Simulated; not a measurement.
# BaTiO3: field gradients as cell or settings change, part 3 of 3

Aim: follow the field gradients at the nuclei of BaTiO3 through further changes. The cell is a COD entry. Its positions were relaxed in an earlier run. Planned: ions relaxed at fixed cell; functional r2SCAN at the relaxed positions; a check of ecutwfc; z stretched by -3 %, ions relaxed.

DFT, PBE, plane-wave PAW, default files, scalar-relativistic, frozen cores, as far as a step names no other.

**5. Z stretched by -3 %, ions relaxed**

Contents of input.yaml:

```yaml
crystal:
  lattice:
    - [2.8276671207, 1.6325543733, 2.2482000523]
    - [-2.8276671207, 1.6325543733, 2.2482000523]
    - [0.0, -3.2651087466, 2.2482000523]
  atoms:
    - { symbol: Ba, position: [-0.00195427, -0.00195427, -0.00195427] }
    - { symbol: Ti, position: [0.4863645393, 0.4863645393, 0.4863645393] }
    - { symbol: O, position: [0.510099585, 0.510099585, 0.0166905607] }
    - { symbol: O, position: [0.0166905607, 0.510099585, 0.510099585] }
    - { symbol: O, position: [0.510099585, 0.0166905607, 0.510099585] }
kpoints:
  mp_grid: { grid: [8, 8, 8] }
scf:
  occupations: { method: fermi_dirac, width: 0.02 }
hamiltonian:
  xc: pbe
  pseudopotentials: { kind: paw, frozen_core: stored }
output:
  forces: true
  stress: true
  populations: true
  efg: { quadrupole_moments_barn: { Ba: 0.236, Ti: 0.247, O: -0.02558 } }
relax:
  f_tol: 0.02
  max_steps: 60
```

On the command line:

```sh
dft run input.yaml --threads 1 --pin off --max-ram 3072MiB --backend cpu --events-out ev --progress --plain --runs-dir out
```

Log:

```text
Warning: output.stress: scf.convergence.dr2_threshold = 1e-7 eV (the SCF's general default) is looser than the 5e-10 eV advised for a printed stress (1e-10 eV for each atom of the cell: 5). What an SCF threshold leaves in a stress goes as its square root, and in the free energy as the threshold itself, and one threshold admits the most on a small cell: of the crystals measured, under no hybrid functional and no lock of the moments, on runs that ended without the residual-converged pass, on stresses that held no estimate of that error, the worst erred by over 100 MPa in a component at 1e-7 eV an atom and by under 5 at 1e-10. Every solve of this run answers to scf.convergence.dr2_threshold, and the tensor of one is reported: a single SCF on the reported geometry and on this run's grids (its basis.xc_grid and basis.ecutrho_ratio typed), with scf.convergence.dr2_threshold at 5e-10 eV or tighter, prints it and tightens no other solve. Else set scf.convergence.dr2_threshold to 5e-10 eV or tighter. The threshold is an SCF's pass mark: one that does not reach it within its budget of iterations ends unconverged, or closes short of it on a stop that the run arms, and scf.convergence.dr2_threshold's page says what that costs each kind of run
Warning: RAYON_NUM_THREADS=1 ignored (pool sized by the plan → 1); use --threads N
Ba: output.efg is read without spin–orbit coupling, which moves field gradients at and beside such atoms by some per cent and up to a factor of two; PAW files take it under magnetization.noncollinear and magnetization.spin_orbit
[... 10 set-up lines as earlier in the session ...]
Crystal: 5 atoms, lattice volume = 62.270 Å³
Basis set: ecut = 420 eV, 1213 PW (Γ), exchange–correlation on 54×54×54 points (8 copies of the dense FFT grid, shifted against one another)
Bands: 25, of which v1, the nominal top of the filled ones, is band 20 counted from 1 (19 counted from 0)
[... 2 set-up lines as earlier in the session ...]
k-points: 65 of 512 (time reversal used)
[... 10 set-up lines as earlier in the session ...]
SCF iter   1: F=—  HF=-10159.480437 eV  |F-HF|=—  |Δ(HF+E_count)|=         —  Δρ=1.69e-3  dr2=1.13e-3  ethr=1.77e-3  ⟨swp⟩=6.5  Hψ=8299  notcnv=0
preconditioner: auto → Resta (q_TF=auto, 2.534 Å⁻¹)  ε∞=5.7  [insulator: Δε(μ)=2.391 eV  Ē_g=12.275 eV  σ=0.020 eV  W_gap=1.00  n_scr=18 (ndim 8)  ℏωp=26.6 eV  f_vac=0.000  D(μ)=0.00/eV (n_scr^D=0)  ε∞_Penn≈5.7]
SCF iter   2: F=—  HF=-10159.480190 eV  |F-HF|=—  |Δ(HF+E_count)|=   2.47e-4  Δρ=8.78e-4  dr2=3.42e-4  ethr=2.84e-6  ⟨swp⟩=2.0  Hψ=3570  notcnv=0  defer=27
SCF iter   3: F=—  HF=-10159.480330 eV  |F-HF|=—  |Δ(HF+E_count)|=   1.40e-4  Δρ=1.16e-4  dr2=1.50e-5  ethr=8.54e-7  ⟨swp⟩=2.7  Hψ=2239  notcnv=0  defer=30
iter 4 did not close the SCF: its close was put off for the readings that it lacked (scf_convergence_deferred on its scf_iter line)
SCF iter   4: F=-10159.480326 eV  HF=-10159.480327 eV  |F-HF|=9.33e-7  |Δ(HF+E_count)|=   3.15e-6  Δρ=5.11e-5  dr2=1.87e-6  ethr=3.74e-8  ⟨swp⟩=2.3  Hψ=2607  notcnv=0  defer=30
iter 5 did not close the SCF: its close was put off for the readings that it lacked (scf_convergence_deferred on its scf_iter line)
SCF iter   5: F=-10159.480327 eV  HF=-10159.480327 eV  |F-HF|=7.67e-9  |Δ(HF+E_count)|=   2.22e-8  Δρ=1.37e-5  dr2=6.65e-8  ethr=4.68e-9  ⟨swp⟩=2.1  Hψ=2483  notcnv=0  defer=30
SCF iter   6: F=-10159.480327 eV  HF=-10159.480327 eV  |F-HF|=7.89e-10  |Δ(HF+E_count)|=   2.41e-8  Δρ=2.11e-6  dr2=1.71e-9  ethr=1.66e-10  ⟨swp⟩=2.0  Hψ=4770  notcnv=0
SCF 1 converged in 6 iterations: F = -10159.480327 eV  dr2 = 1.71e-9
relax step   1: F+E_penalty+E_count = -10159.48032662 eV  Δ(F+E_penalty+E_count) = +0.000e0 eV  max|allowed force component| = 3.263e-1 eV/Å  Δτ_max = 0.0000 Å  (6 SCF iters, dr2 threshold 1.00e-5 eV, accepted)
[... 2 set-up lines as earlier in the session ...]
iter 1 solved again at ethr=1.11e-6 eV; its pass at ethr=3.10e-3 eV (dr2=4.46e-4 eV) is discarded
SCF iter   1: F=—  HF=-10159.482874 eV  |F-HF|=—  |Δ(HF+E_count)|=         —  Δρ=7.10e-4  dr2=4.69e-4  ethr=1.11e-6  ⟨swp⟩=2.0  Hψ=5437  notcnv=0  defer=65
preconditioner: auto → Resta (q_TF=auto, 2.534 Å⁻¹)  ε∞=5.7  [insulator: Δε(μ)=2.385 eV  Ē_g=12.290 eV  σ=0.020 eV  W_gap=1.00  n_scr=18 (ndim 8)  ℏωp=26.6 eV  f_vac=0.000  D(μ)=0.00/eV (n_scr^D=0)  ε∞_Penn≈5.7]
SCF iter   2: F=—  HF=-10159.482237 eV  |F-HF|=—  |Δ(HF+E_count)|=   6.37e-4  Δρ=4.12e-4  dr2=1.64e-4  ethr=1.11e-6  ⟨swp⟩=1.1  Hψ=1614  notcnv=0  defer=65
iter 3 did not close the SCF: its close was put off for the readings that it lacked (scf_convergence_deferred on its scf_iter line)
SCF iter   3: F=-10159.482189 eV  HF=-10159.482189 eV  |F-HF|=2.29e-7  |Δ(HF+E_count)|=   4.87e-5  Δρ=6.42e-5  dr2=2.26e-6  ethr=4.10e-7  ⟨swp⟩=2.0  Hψ=2323  notcnv=0  defer=65
iter 4 did not close the SCF: its close was put off for the readings that it lacked (scf_convergence_deferred on its scf_iter line)
SCF iter   4: F=-10159.482189 eV  HF=-10159.482189 eV  |F-HF|=1.14e-7  |Δ(HF+E_count)|=   6.65e-7  Δρ=1.70e-5  dr2=1.00e-7  ethr=5.65e-9  ⟨swp⟩=2.4  Hψ=2688  notcnv=0  defer=65
iter 5 did not close the SCF: its close was put off for the readings that it lacked (scf_convergence_deferred on its scf_iter line)
SCF iter   5: F=-10159.482189 eV  HF=-10159.482189 eV  |F-HF|=3.03e-9  |Δ(HF+E_count)|=   1.27e-7  Δρ=3.10e-6  dr2=3.89e-9  ethr=2.50e-10  ⟨swp⟩=2.0  Hψ=2609  notcnv=0  defer=65
SCF iter   6: F=-10159.482189 eV  HF=-10159.482189 eV  |F-HF|=1.93e-10  |Δ(HF+E_count)|=   4.14e-9  Δρ=1.06e-6  dr2=4.99e-10  ethr=9.72e-12  ⟨swp⟩=1.3  Hψ=4721  notcnv=0
SCF 2 converged in 6 iterations: F = -10159.482189 eV  dr2 = 4.99e-10
relax step   2: F+E_penalty+E_count = -10159.48218948 eV  Δ(F+E_penalty+E_count) = -1.863e-3 eV  max|allowed force component| = 3.321e-1 eV/Å  Δτ_max = 0.0109 Å  (6 SCF iters, dr2 threshold 6.66e-6 eV, accepted)
SCF iter   1: F=—  HF=-10159.489564 eV  |F-HF|=—  |Δ(HF+E_count)|=         —  Δρ=2.49e-3  dr2=3.80e-3  ethr=3.53e-5  ⟨swp⟩=3.6  Hψ=4542  notcnv=0  defer=65
preconditioner: auto → Resta (q_TF=auto, 2.534 Å⁻¹)  ε∞=5.7  [insulator: Δε(μ)=2.284 eV  Ē_g=12.258 eV  σ=0.020 eV  W_gap=1.00  n_scr=18 (ndim 8)  ℏωp=26.6 eV  f_vac=0.000  D(μ)=0.00/eV (n_scr^D=0)  ε∞_Penn≈5.7]
SCF iter   2: F=—  HF=-10159.488276 eV  |F-HF|=—  |Δ(HF+E_count)|=   1.29e-3  Δρ=1.33e-3  dr2=1.17e-3  ethr=9.49e-6  ⟨swp⟩=2.0  Hψ=2403  notcnv=0  defer=65
SCF iter   3: F=—  HF=-10159.488009 eV  |F-HF|=—  |Δ(HF+E_count)|=   2.67e-4  Δρ=1.36e-4  dr2=9.42e-6  ethr=2.92e-6  ⟨swp⟩=2.0  Hψ=2396  notcnv=0  defer=65
iter 4 did not close the SCF: its close was put off for the readings that it lacked (scf_convergence_deferred on its scf_iter line)
SCF iter   4: F=-10159.488009 eV  HF=-10159.488010 eV  |F-HF|=2.50e-7  |Δ(HF+E_count)|=   1.82e-7  Δρ=5.00e-5  dr2=9.74e-7  ethr=2.36e-8  ⟨swp⟩=2.0  Hψ=2857  notcnv=0  defer=65
iter 5 did not close the SCF: its close was put off for the readings that it lacked (scf_convergence_deferred on its scf_iter line)
SCF iter   5: F=-10159.488010 eV  HF=-10159.488010 eV  |F-HF|=1.11e-8  |Δ(HF+E_count)|=   1.15e-7  Δρ=9.32e-6  dr2=4.46e-8  ethr=2.44e-9  ⟨swp⟩=2.5  Hψ=2806  notcnv=0  defer=65
SCF iter   6: F=-10159.488010 eV  HF=-10159.488010 eV  |F-HF|=1.46e-10  |Δ(HF+E_count)|=   2.14e-8  Δρ=2.05e-6  dr2=2.14e-9  ethr=1.11e-10  ⟨swp⟩=2.0  Hψ=4637  notcnv=0
SCF 3 converged in 6 iterations: F = -10159.488010 eV  dr2 = 2.14e-9
relax step   3: F+E_penalty+E_count = -10159.48800974 eV  Δ(F+E_penalty+E_count) = -5.820e-3 eV  max|allowed force component| = 1.571e-1 eV/Å  Δτ_max = 0.0178 Å  (6 SCF iters, dr2 threshold 6.89e-6 eV, accepted)
SCF iter   1: F=—  HF=-10159.491352 eV  |F-HF|=—  |Δ(HF+E_count)|=         —  Δρ=2.06e-3  dr2=3.04e-3  ethr=5.76e-5  ⟨swp⟩=3.2  Hψ=4005  notcnv=0  defer=65
preconditioner: auto → Resta (q_TF=auto, 2.534 Å⁻¹)  ε∞=5.8  [insulator: Δε(μ)=2.188 eV  Ē_g=12.203 eV  σ=0.020 eV  W_gap=1.00  n_scr=18 (ndim 8)  ℏωp=26.6 eV  f_vac=0.000  D(μ)=0.00/eV (n_scr^D=0)  ε∞_Penn≈5.8]
SCF iter   2: F=—  HF=-10159.490155 eV  |F-HF|=—  |Δ(HF+E_count)|=   1.20e-3  Δρ=1.12e-3  dr2=9.71e-4  ethr=7.61e-6  ⟨swp⟩=2.0  Hψ=2401  notcnv=0  defer=65
SCF iter   3: F=—  HF=-10159.489911 eV  |F-HF|=—  |Δ(HF+E_count)|=   2.44e-4  Δρ=1.15e-4  dr2=6.69e-6  ethr=2.43e-6  ⟨swp⟩=2.0  Hψ=2313  notcnv=0  defer=65
iter 4 did not close the SCF: its close was put off for the readings that it lacked (scf_convergence_deferred on its scf_iter line)
SCF iter   4: F=-10159.489910 eV  HF=-10159.489911 eV  |F-HF|=1.34e-7  |Δ(HF+E_count)|=   7.95e-8  Δρ=4.18e-5  dr2=7.58e-7  ethr=1.67e-8  ⟨swp⟩=2.0  Hψ=2859  notcnv=0  defer=65
iter 5 did not close the SCF: its close was put off for the readings that it lacked (scf_convergence_deferred on its scf_iter line)
SCF iter   5: F=-10159.489911 eV  HF=-10159.489911 eV  |F-HF|=1.03e-8  |Δ(HF+E_count)|=   1.07e-7  Δρ=9.35e-6  dr2=4.87e-8  ethr=1.90e-9  ⟨swp⟩=2.7  Hψ=2932  notcnv=0  defer=65
SCF iter   6: F=-10159.489911 eV  HF=-10159.489911 eV  |F-HF|=1.13e-10  |Δ(HF+E_count)|=   2.16e-8  Δρ=2.53e-6  dr2=2.74e-9  ethr=1.22e-10  ⟨swp⟩=2.1  Hψ=4609  notcnv=0
SCF 4 converged in 6 iterations: F = -10159.489911 eV  dr2 = 2.74e-9
relax step   4: F+E_penalty+E_count = -10159.48991071 eV  Δ(F+E_penalty+E_count) = -1.901e-3 eV  max|allowed force component| = 4.673e-2 eV/Å  Δτ_max = 0.0129 Å  (6 SCF iters, dr2 threshold 5.52e-6 eV, accepted)
SCF iter   1: F=—  HF=-10159.490794 eV  |F-HF|=—  |Δ(HF+E_count)|=         —  Δρ=1.23e-3  dr2=6.45e-4  ethr=5.84e-5  ⟨swp⟩=3.9  Hψ=4071  notcnv=0  defer=65
preconditioner: auto → Resta (q_TF=auto, 2.534 Å⁻¹)  ε∞=5.8  [insulator: Δε(μ)=2.109 eV  Ē_g=12.170 eV  σ=0.020 eV  W_gap=1.00  n_scr=18 (ndim 8)  ℏωp=26.6 eV  f_vac=0.000  D(μ)=0.00/eV (n_scr^D=0)  ε∞_Penn≈5.8]
SCF iter   2: F=—  HF=-10159.490678 eV  |F-HF|=—  |Δ(HF+E_count)|=   1.16e-4  Δρ=6.33e-4  dr2=1.76e-4  ethr=1.61e-6  ⟨swp⟩=1.0  Hψ=2159  notcnv=0  defer=65
SCF iter   3: F=—  HF=-10159.490641 eV  |F-HF|=—  |Δ(HF+E_count)|=   3.65e-5  Δρ=5.79e-5  dr2=1.25e-6  ethr=4.41e-7  ⟨swp⟩=2.0  Hψ=2253  notcnv=0  defer=65
SCF iter   4: F=—  HF=-10159.490002 eV  |F-HF|=—  |Δ(HF+E_count)|=   6.39e-4  Δρ=2.76e-5  dr2=1.97e-7  ethr=3.12e-9  ⟨swp⟩=2.9  Hψ=3384  notcnv=0  defer=65
iter 5 did not close the SCF: its close was put off for the readings that it lacked (scf_convergence_deferred on its scf_iter line)
SCF iter   5: F=-10159.490002 eV  HF=-10159.490002 eV  |F-HF|=1.30e-9  |Δ(HF+E_count)|=   6.85e-8  Δρ=8.43e-6  dr2=2.68e-8  ethr=4.91e-10  ⟨swp⟩=2.6  Hψ=2815  notcnv=0  defer=65
SCF iter   6: F=-10159.490002 eV  HF=-10159.490002 eV  |F-HF|=8.46e-10  |Δ(HF+E_count)|=   9.38e-9  Δρ=2.20e-6  dr2=1.58e-9  ethr=6.70e-11  ⟨swp⟩=3.5  Hψ=5390  notcnv=0
SCF 5 converged in 6 iterations: F = -10159.490002 eV  dr2 = 1.58e-9
relax step   5: F+E_penalty+E_count = -10159.49000183 eV  Δ(F+E_penalty+E_count) = -9.112e-5 eV  max|allowed force component| = 3.972e-2 eV/Å  Δτ_max = 0.0114 Å  (6 SCF iters, accepted)
SCF iter   1: F=—  HF=-10159.490872 eV  |F-HF|=—  |Δ(HF+E_count)|=         —  Δρ=3.95e-4  dr2=4.64e-5  ethr=2.42e-6  ⟨swp⟩=2.0  Hψ=3884  notcnv=0  defer=65
preconditioner: auto → Resta (q_TF=auto, 2.534 Å⁻¹)  ε∞=5.8  [insulator: Δε(μ)=2.117 eV  Ē_g=12.160 eV  σ=0.020 eV  W_gap=1.00  n_scr=18 (ndim 8)  ℏωp=26.6 eV  f_vac=0.000  D(μ)=0.00/eV (n_scr^D=0)  ε∞_Penn≈5.8]
SCF iter   2: F=—  HF=-10159.490222 eV  |F-HF|=—  |Δ(HF+E_count)|=   6.50e-4  Δρ=1.95e-4  dr2=1.09e-5  ethr=1.16e-7  ⟨swp⟩=2.3  Hψ=2980  notcnv=0  defer=65
SCF iter   3: F=—  HF=-10159.490221 eV  |F-HF|=—  |Δ(HF+E_count)|=   1.32e-6  Δρ=2.32e-5  dr2=1.23e-7  ethr=2.73e-8  ⟨swp⟩=2.0  Hψ=2388  notcnv=0  defer=65
iter 4 did not close the SCF: its close was put off for the readings that it lacked (scf_convergence_deferred on its scf_iter line)
SCF iter   4: F=-10159.490221 eV  HF=-10159.490221 eV  |F-HF|=5.70e-9  |Δ(HF+E_count)|=   6.43e-8  Δρ=6.74e-6  dr2=1.54e-8  ethr=3.08e-10  ⟨swp⟩=2.1  Hψ=2803  notcnv=0  defer=65
iter 5 did not close the SCF: its close was put off for the readings that it lacked (scf_convergence_deferred on its scf_iter line)
SCF iter   5: F=-10159.490221 eV  HF=-10159.490221 eV  |F-HF|=9.80e-10  |Δ(HF+E_count)|=   9.11e-9  Δρ=2.24e-6  dr2=2.02e-9  ethr=3.85e-11  ⟨swp⟩=2.8  Hψ=2847  notcnv=0  defer=65
SCF iter   6: F=-10159.490221 eV  HF=-10159.490221 eV  |F-HF|=1.09e-11  |Δ(HF+E_count)|=  4.00e-11  Δρ=3.36e-7  dr2=5.52e-11  ethr=5.05e-12  ⟨swp⟩=2.3  Hψ=4713  notcnv=0
SCF 6 converged in 6 iterations: F = -10159.490221 eV  dr2 = 5.52e-11
relax step   6: F+E_penalty+E_count = -10159.49022112 eV  Δ(F+E_penalty+E_count) = -2.193e-4 eV  max|allowed force component| = 7.281e-4 eV/Å  Δτ_max = 0.0036 Å  (6 SCF iters, accepted)
NSCF: frozen V_eff on 65 k-points
the search or the solves at the SCF's close seem to have found levels that the self-consistency loop had missed (the run counts 1). By its estimate they hold under 1e-12 electrons; where the run keeps them, the occupations were computed again with them
SCF converged after 6 iterations
Free energy (F): -10159.490221 eV
Harris-Foulkes:  -10159.490221 eV  (|F-HF|=1.09e-11)
Internal energy: -10159.490221 eV  (E = F + TS)
E sigma→0 (E₀):  -10159.490221 eV
Fermi energy:    11.790873 eV
--- Per-component energies (eV) ---
  E_band       = -122.356814
  E_kinetic    = 974.224368
  E_local      = -2066.606500  (includes V_loc(G=0)·N_el)
  E_nonlocal   = 203.917510
  E_hartree    = 811.751472
  E_xc         = -492.603862
  E_vxc        = -547.693954  (∫ρ·V_xc dr)
  E_paw        = -6745.144358  (= ΣΔE_a)
  E_vpaw       = -309.708798  (= ΣTr[D̂ρ^β])
  E_aug_tail   = 0.007398  (compensation charges beyond the density's cutoff)
  E_ewald      = -2845.036251
  E_smearing   = -0.000000  (= −TS)
  E_closure    = 0.000000  (closes the sum)
  Σ components = -10159.490221   (vs F -10159.490221, Δ=0.00e0)
--- Forces (eV/Å), atoms counted from 1 ---
  atom   1  Ba     0.00000000    -0.00000000     0.00016930
  atom   2  Ti     0.00000000    -0.00000000    -0.00000163
  atom   3  O     -0.00000000     0.00072807    -0.00005738
  atom   4  O     -0.00063053    -0.00036404    -0.00005738
  atom   5  O      0.00063053    -0.00036404    -0.00005738
  max |Σ_I F_I| component: 4.47e-6 eV/Å
--- Stress (GPa, compression-positive) ---
        6.340288      -0.000000       0.000000
       -0.000000       6.340288      -0.000000
        0.000000      -0.000000      13.376291
  P = ⅓ Tr σ = 8.6856 GPa (86.856 kbar)
--- PAW observables at the nuclei: V_zz in 10²¹ V/m², potentials from the cell's mean, atoms counted from 1 ---
  atom   1  Ba V_zz =    -2.081924   η = 0.0000   by run symmetry: allowed   C_q = -11.8804 MHz
            electrostatic potential = -9628.601384 V   contact ρ = none
  atom   2  Ti V_zz =    +1.289101   η = 0.0000   by run symmetry: allowed   C_q = +7.6991 MHz
            electrostatic potential = -2530.942261 V   contact ρ = none
  atom   3  O  V_zz =    +2.282108   η = 0.0104   by run symmetry: allowed   C_q = -1.4115 MHz
            electrostatic potential = -628.611036 V   contact ρ = none
  atom   4  O  V_zz =    +2.282108   η = 0.0104   by run symmetry: allowed   C_q = -1.4115 MHz
            electrostatic potential = -628.611036 V   contact ρ = none
  atom   5  O  V_zz =    +2.282108   η = 0.0104   by run symmetry: allowed   C_q = -1.4115 MHz
            electrostatic potential = -628.611036 V   contact ρ = none
--- Band table (eV; the first three rows and the last of 65) ---
  k-point 0: bands = ["-45.5771", "-21.8482", "-21.8294", "-21.8294", "-13.8503", "-6.1749", "-5.5181", "-5.5181", "0.8860", "0.9769", "0.9769", "8.4337", "8.4337", "8.6134", "9.4863", "9.4924", "9.4924", "10.4648", "10.4648", "10.5429", "12.8565", "12.8624", "12.8624", "15.1082", "15.1082"]
  k-point 1: bands = ["-45.5769", "-21.8520", "-21.8342", "-21.8290", "-13.8298", "-6.1886", "-5.5130", "-5.5034", "0.9278", "1.0047", "1.0313", "8.2008", "8.3901", "8.5171", "9.2646", "9.3282", "9.4207", "10.1275", "10.3615", "10.4745", "12.8748", "13.0901", "13.1498", "15.1085", "15.5357"]
  k-point 2: bands = ["-45.5766", "-21.8686", "-21.8380", "-21.8281", "-13.7796", "-6.2755", "-5.5007", "-5.4031", "1.0038", "1.0736", "1.1874", "7.5706", "8.2382", "8.3237", "8.9534", "9.0504", "9.1623", "9.5353", "10.1524", "10.2516", "12.9217", "13.6745", "13.7645", "15.1078", "16.2984"]
  k-point 64: bands = ["-45.5740", "-21.8987", "-21.8836", "-21.8836", "-13.5417", "-5.2707", "-5.2707", "-5.2012", "0.1364", "0.1656", "0.1656", "6.2478", "6.8745", "6.8745", "8.3441", "8.3441", "8.5410", "10.6838", "10.6838", "10.7392", "15.1081", "15.2369", "15.2369", "17.5745", "17.7009"]
--- Relaxed structure (6 steps of the walk, 6 accepted, 0 SCFs on fresh bases) ---
  F+E_penalty+E_count = -10159.49022112 eV   max|allowed force component| = 7.281e-4 eV/Å
  atoms:
    - { symbol: Ba, position: [0.0005096762168575007, 0.0005096762168574999, 0.0005096762168575003] }
    - { symbol: Ti, position: [0.4922986180557309, 0.4922986180557309, 0.4922986180557309] }
    - { symbol: O, position: [0.5079921630880755, 0.5079921630880755, 0.012507379551260356] }
    - { symbol: O, position: [0.012507379551260356, 0.5079921630880754, 0.5079921630880755] }
    - { symbol: O, position: [0.5079921630880754, 0.012507379551260356, 0.5079921630880755] }
--- Löwdin populations: 5 sites ---
  site symbol       q [e]
     0     Ba      8.2213
     1     Ti     10.8072
     2      O      6.8711
     3      O      6.8711
     4      O      6.8711
  spilling = 0.008954 (of n_electrons = 40.000000)
```

Run time: 1.9 min. Hardware: 1 thread of Intel Xeon at 2.50GHz (Skylake/Cascade Lake), shared host; peak memory 0.46 GiB.

The steps of the relaxation:

```csv
step,energy change (eV),largest force component (eV/Å)
1,0.0000,0.326
2,-0.0019,0.332
3,-0.0077,0.157
4,-0.0096,0.047
5,-0.0097,0.040
6,-0.0099,0.001
```

Atom 2 (Ti) moved farthest, 0.040 Å; the mean move was 0.023 Å.

At the end: gap on the mesh 2.12 eV, largest force 0.001 eV/Å, pressure 8.7 GPa.

Beside the values of step 2 (V_zz in 10²¹ V/m²):

```csv
site,atoms,"V_zz, PBE, rigid cores","V_zz, changed cell","η, PBE, rigid cores","η, changed cell"
Ba,1,0.29,-2.08,0.00,0.00
Ti,2,1.11,1.29,0.00,0.00
O,"3, 4, 5",2.29,2.28,0.01,0.01
```

The sizes of the gradients above 0.15 moved by 16 % in the median, over a factor of two at the site that moves most (small gradients counted from 0.15; Ba, 0.29 to -2.08), with a change of sign at Ba. With rigid cores the core electrons don't respond to the crystal's field.

**6. Simulated spectra, from step 5**

These are for the changed cell of step 5 (z stretched by -3 %, ions relaxed; gap on the mesh 2.12 eV, largest force 0.001 eV/Å, pressure 8.7 GPa).

⁴⁹Ti (I = 7/2, Q = 247.0 mb) in zero field: pure quadrupole lines, for atoms at rest. Strengths are squared matrix elements for a powder, against the strongest line of the same site.

```csv
site,count,line (MHz),strength
Ti,1,0.550,1.00
Ti,1,1.10,0.80
Ti,1,1.65,0.47
```

**7. What came out**

This closing draws on all 3 parts.

```
                                                 quantity                                                                                                                                                     value
                                           state (step 1)                                                                                       gap on the mesh 2.41 eV, largest force 0.181 eV/Å, pressure 5.0 GPa
                         V_zz by site, step 1 (10²¹ V/m²)                                                                                                                                  Ba 0.33, Ti 1.11, O 2.21
                              largest C_Q in size, step 1                                                                                                                                      6.63 MHz, ⁴⁹Ti at Ti
       step 2 (ions relaxed at fixed cell) against step 1                                                 4 % in the median, 12 % at the site that moves most (small gradients counted from 0.15; Ba, 0.33 to 0.29)
                step 3 (functional r2SCAN) against step 2                                                 16 % in the median, 16 % at the site that moves most (small gradients counted from 0.15; O, 2.29 to 2.66)
           step 4 (basis.ecutwfc = 500 eV) against step 1                                            0.7 % in the median, 0.9 % at the site that moves most (small gradients counted from 0.15; Ba, 0.330 to 0.333)
step 5 (z stretched by -3 %, ions relaxed) against step 2  16 % in the median, over a factor of two at the site that moves most (small gradients counted from 0.15; Ba, 0.29 to -2.08), with a change of sign at Ba
```

In words: Site O (2 Ti at 1.88–2.14 Å, angle 173°; also 4 Ba at 2.79–2.88 Å) carries the largest gradient. Relaxing moved atoms by up to 0.01 Å and single gradients by up to 12 % at the worst site (4 % in the median) (gradients over 0.15 counted), a moderate change. Between PBE, rigid cores and r2SCAN, rigid cores the gradients differ by up to 16 %. For step 5: the highest ⁴⁹Ti quadrupole line lies at 1.65 MHz, for nuclei at rest; thermal motion mostly lowers such lines a little. The gap, too, lacks spin–orbit coupling.

The gaps are Kohn-Sham values of a semilocal functional, not quasiparticle or optical gaps. Such gaps usually fall short of the measured ones.
